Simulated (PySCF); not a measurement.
# One shape, several levels: C4H3F3 (SMILES FC1=CCC1(F)F)

Wanted: a comparison of 6 runs (BLYP/cc-pVDZ, PBE/cc-pVDZ, SVWN5/cc-pVDZ, TPSS/cc-pVDZ, revPBE/cc-pVDZ, CCSD(T)/cc-pVDZ) of C4H3F3. Input form: a Python script.

The results are computed with PySCF 2.14.0.

### Step 1. The molecule

C4H3F3 has 10 atoms, charge 0, and is taken as a singlet. As SMILES, `FC1=CCC1(F)F`. The C5–F7 distance was set to 2.429 Å, away from the relaxed value. At this shape a bond of the SMILES string is far longer than usual.

Bond lengths: F1–C2 1.313 Å, C2–C3 1.327 Å, C3–C4 1.521 Å, C2–C5 1.499 Å, C4–C5 1.546 Å, C5–F6 1.350 Å, C3–H8 1.080 Å, C4–H9 1.091 Å, C4–H10 1.091 Å. Some angles: F1–C2–C3 134.8°, F1–C2–C5 130.2°, C3–C2–C5 95.0°, C2–C3–C4 93.3°, C3–C4–C5 85.8°, C2–C5–C4 85.9°, C2–C5–F6 116.3°, C4–C5–F6 115.5°, C2–C3–H8 134.4°, C4–C3–H8 132.3°.

### Step 2. The energy at BLYP/cc-pVDZ (run 1)

The input, run.py:

```python
from pyscf import gto, dft

mol = gto.M(
    atom='''
F     -1.751877    -1.667044     1.145381
C     -0.649977    -0.953544     1.148981
C      0.599823    -1.164744     1.542981
C      1.058723     0.224756     1.126981
C     -0.403477     0.447656     0.675581
F     -1.069677     1.425356     1.325481
F     -0.715600     0.855000    -1.699000
H      1.120023    -1.998044     1.991781
H      1.367523     0.886856     1.937681
H      1.776023     0.262956     0.305481
''',
    basis='cc-pvdz',
    max_memory=1860,
    verbose=3,
)

myscf = dft.RKS(mol)
myscf.xc = 'blyp'
myscf.grids.level = 5
myscf.conv_tol = 1e-10
myscf.kernel()
if not myscf.converged:
    myscf = myscf.newton().run(myscf.mo_coeff, myscf.mo_occ)

e_final = myscf.e_tot
print(f'total energy: {e_final:.8f} hartree')
```

On the command line:

```sh
$ OMP_NUM_THREADS=1 python run.py
```

What it wrote:

```text
converged SCF energy = -453.490956083115
total energy: -453.49095608 hartree
```

It took 2 min on 1 thread of Intel Xeon at 2.50GHz (Skylake/Cascade Lake), shared host; peak memory 0.62 GiB.

### Step 3. The energy at PBE/cc-pVDZ (run 2)

The input, job.py:

```python
from pyscf import gto, dft

mol = gto.M(
    atom='''
F   -1.751877  -1.667044   1.145381
C   -0.649977  -0.953544   1.148981
C    0.599823  -1.164744   1.542981
C    1.058723   0.224756   1.126981
C   -0.403477   0.447656   0.675581
F   -1.069677   1.425356   1.325481
F   -0.715600   0.855000  -1.699000
H    1.120023  -1.998044   1.991781
H    1.367523   0.886856   1.937681
H    1.776023   0.262956   0.305481
''',
    max_memory=1860,
    charge=0,
    basis='cc-pvdz',
    verbose=4,
    spin=0,
)

mf = dft.RKS(mol, xc='pbe')
mf.conv_tol = 1e-10
mf.grids.level = 5
mf.kernel()
if not mf.converged:
    mf = mf.newton().run(mf.mo_coeff, mf.mo_occ)

etot = mf.e_tot
print('E(%s) = %.9f' % ('PBE', etot))
```

On the command line:

```sh
$ OMP_NUM_THREADS=1 python job.py
```

What it wrote:

```text
PySCF version 2.14.0

[... 99 lines left out ...]
SCF not converged.
SCF energy = -453.108140940969
[... 25 lines left out ...]
becke partition: Becke, JCP 88, 2547 (1988); DOI:10.1063/1.454033
pruning grids: <function nwchem_prune>
grids dens level: 5
symmetrized grids: False
atomic radii adjust function: <function treutler_atomic_radii_adjust>
small_rho_cutoff = 0
******** <class 'pyscf.dft.rks.RKS'> Newton solver flags ********
SCF tol = 1e-10
conv_tol_grad = None
max. SCF cycles = 50
direct_scf = True
direct_scf_tol = 1e-13
max_cycle_inner = 12
max_stepsize = 0.05
ah_start_tol = 1e+09
ah_level_shift = 0
ah_conv_tol = 1e-12
ah_lindep = 1e-14
ah_start_cycle = 1
ah_max_cycle = 40
ah_grad_trust_region = 2.5
kf_interval = 4
kf_trust_region = 5
canonicalization = True
Set conv_tol_grad to 1e-05
  HOMO = -0.208547340303225  LUMO = -0.172547163616468  gap/eV = 0.97961
Initial guess E= -453.108140940969  |g|= 7.34355e-05
macro= 0  E= -453.108140942379  delta_E= -1.41063e-09  |g|= 7.34355e-05  1 KF 4 JK
macro= 1  E= -453.108140942382  delta_E= -2.04636e-12  |g|= 1.67162e-06  1 KF 2 JK
Canonicalize SCF orbitals
macro X = 2  E=-453.108140942382  |g|= 1.67162e-06  total 3 KF 9 JK
converged SCF energy = -453.108140942382
E(PBE) = -453.108140942
```

It took 2.6 min on 1 thread of Intel Xeon at 2.50GHz (Skylake/Cascade Lake), shared host; peak memory 0.73 GiB.

Runs 3 to 5 aren't shown in full; the table further down has their settings and results.

### Step 4. The energy at CCSD(T)/cc-pVDZ (run 6)

The input, start.xyz:

```xyz
10

F     -1.751877    -1.667044     1.145381
C     -0.649977    -0.953544     1.148981
C      0.599823    -1.164744     1.542981
C      1.058723     0.224756     1.126981
C     -0.403477     0.447656     0.675581
F     -1.069677     1.425356     1.325481
F     -0.715600     0.855000    -1.699000
H      1.120023    -1.998044     1.991781
H      1.367523     0.886856     1.937681
H      1.776023     0.262956     0.305481
```

The input, calc.py:

```python
from pyscf import gto, cc

mol = gto.M(
    atom='start.xyz',
    spin=0,
    basis='cc-pvdz',
    charge=0,
    verbose=3,
    max_memory=1860,
)

calc0 = mol.RHF()
calc0.conv_tol = 1e-10
calc0.kernel()
if not calc0.converged:
    calc0 = calc0.newton().run(calc0.mo_coeff, calc0.mo_occ)

mycc = cc.CCSD(calc0, frozen=7)
mycc.kernel()
e_t = mycc.ccsd_t()
etot = mycc.e_tot + e_t
print('Final energy', etot)
```

On the command line:

```sh
$ OMP_NUM_THREADS=1 python calc.py
```

What it wrote:

```text
converged SCF energy = -451.297380243383
E(CCSD) = -452.4366011555089  E_corr = -1.139220912126075
CCSD(T) correction = -0.0503375436949399
Final energy -452.4869386992038
```

Wall time 7 min (1 thread of Intel Xeon at 2.50GHz (Skylake/Cascade Lake), shared host); peak memory 1.3 GiB.

### Step 5. The series

```
run            level  integration grid  frozen core orbitals  energy (Eh)  dipole moment (D) of the reference  HOMO energy (eV)  LUMO energy (eV)  wall time
  1     BLYP/cc-pVDZ                 5                     –  -453.490956                                5.71             -5.57             -4.53      2 min
  2      PBE/cc-pVDZ                 5                     –  -453.108141                                5.73             -5.68             -4.70    2.6 min
  3    SVWN5/cc-pVDZ                 5                     –  -450.259418                                5.81             -5.83             -4.92       64 s
  4     TPSS/cc-pVDZ                 5                     –  -453.637344                                5.86             -5.88             -4.65    3.3 min
  5   revPBE/cc-pVDZ                 5                     –  -453.449376                                5.72             -5.62             -4.62    2.8 min
  6  CCSD(T)/cc-pVDZ                 –                     7  -452.486939                                8.50            -10.83             -0.51      7 min
```

### Step 6. Results

```
                                          quantity          value
                               run 6: total energy  -452.48694 Eh
       run 6: dipole moment (Hartree–Fock density)         8.50 D
        run 6: HOMO energy (Hartree–Fock orbitals)      -10.83 eV
        run 6: LUMO energy (Hartree–Fock orbitals)       -0.51 eV
      run 6: HOMO–LUMO gap (Hartree–Fock orbitals)       10.32 eV
run 6: correlation energy (7 core orbitals frozen)    -1189.6 mEh
                             run 6: (T) correction     -50.34 mEh
                              run 6: T1 diagnostic          0.037
```

In words: Over runs 1, 2, 3, 4, 5 the dipole moment (its size) runs from 5.71 D (BLYP/cc-pVDZ) to 5.86 D (TPSS/cc-pVDZ). Over runs 1, 2, 3, 4, 5 the HOMO–LUMO gap runs from 0.91 eV (SVWN5/cc-pVDZ) to 1.23 eV (TPSS/cc-pVDZ). Totals of different functionals can't be ranked against each other. In run 6 the T1 diagnostic is large, so a single reference may not serve. In runs 1, 2, 3, 4, 5, 6 a closed-shell determinant meets a far-stretched bond, which it describes badly. All runs together took 19 min, the longest 7 min.
